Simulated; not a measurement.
**TiO2 (singlet): inputs that go wrong at a displaced geometry (v1)**

2 inputs are run for TiO2 (singlet) as typed; the log has to tell whether the result can be used and what must change.

The runs use an electronic-structure code, Gaussian basis; the settings change from run to run.

11 further runs of the same task are left out: 4 that didn't finish, 7 set aside as unsound or not needed. Runs told in other sessions of the task aren't counted.

## 1. The system

The geometry is a PBE0/def2-TZVP stationary point (not a proven minimum) with its atoms shifted at random (size 0.040 Å).

3 atoms, charge 0, spin multiplicity 1.

Atoms are counted from 1 here; the program's logs count them from 0.

Bond lengths: Ti1–O2 1.628 Å, Ti1–O3 1.609 Å. Angles: O2–Ti1–O3 110.1°.

## 2. Attempt 1

File in.yaml:

```yaml
crystal:
  periodic: [false, false, false]
  atoms:
    - {symbol: Ti, position_ang: [-0.009275, -0.371158, 0.013005]}
    - {symbol: O, position_ang: [-0.010108, 0.525560, -1.345729]}
    - {symbol: O, position_ang: [0.037856, 0.584870, 1.306820]}
basis:
  gaussian: {orbitals: def2-SVP}
correlation: {method: fic_mrcisd_q, electrons: valence, active_space: {window: {electrons: 2, orbitals: 2}, states: [{multiplicity: 1, weights: [1, 1]}], root: 2}}
```

Command:

```
dft run in.yaml --threads 1 --pin off --events-out ev --progress --plain --max-ram 2393MiB
```

The program printed:

```text
Error: the active space averages no state 2, counted from zero
```

Run time: 0.03 s. Hardware: 1 thread of Arm Neoverse V1, shared host.

What is wrong: The run was refused. The root asked for lies beyond the states averaged. To mend it, average more states or name a lower root.

## 3. Attempt 2

File in.yaml:

```yaml
crystal:
  periodic: [false, false, false]
  atoms:
    - {symbol: Ti, position_ang: [-0.017527, -0.701377, 0.024576]}
    - {symbol: O, position_ang: [-0.019101, 0.993151, -2.543024]}
    - {symbol: O, position_ang: [0.071536, 1.105229, 2.469498]}
basis:
  gaussian: {orbitals: def2-SVP}
hamiltonian: {pseudopotentials: {relativity: scalar}}
correlation: {active_space: {ras: {orbitals: [8, 0, 40], electrons: 16, max_holes: 2, max_particles: 2}, fixed_orbitals: true}}
accuracy: high
scf: {lower_state_search: off}
```

Launched as before.

The program printed, cut to the lines that bear on the results:

```text
Functional definition: HF
  name "HF"
  cite "Fock, Z. Phys. 61, 126 (1930) doi:10.1007/BF01340294"
  parent pbe
[...]
1121 factors; integrals over basis functions are off by at most 3.8e-9 eV
[...]
mean field -27244.06635148 eV, -1001.2009717256 hartree, gradient 1.6e-8 eV, S^2 0.000000; 0 other end points of the search recorded, 0 dependent functions left out
reference -27244.06635148 eV, -1001.2009717256 hartree; 19, 19 occupied and 40, 40 virtual orbitals, 1121 factors
state -27253.08678784 eV, -1001.5324666474 hartree
Total energy: -27253.08678784 eV, -1001.5324666474 hartree
Relativity: scalar
Checks for a lower state left out: stability, starts, cluster_reference, orbital_swaps, neighbouring_geometries, increment
```

It took 7 s on 1 thread of Arm Neoverse V1, shared host.

**Diagnosis.** The run converged, which proves nothing about the input. The coordinates are scaled by the bohr-ångström factor. The shortest distance is 3.04 Å, against 1.61 Å in the geometry of step 1. Its energy belongs to another geometry. Fix: restore the coordinates in ångström.

## 4. Summary

```csv
attempt,level,ended,cause,time
1,"MRCISD+Q(2,2)/def2-SVP",refused,the root asked for lies beyond the states averaged,0.03 s
2,CISD/def2-SVP,converged,the coordinates are scaled by the bohr-ångström factor,7 s
```

1 refused, 1 converged. The input that converges on a wrong geometry or spin is the dangerous one: no error points at it, so geometry and ⟨S²⟩ have to be checked.
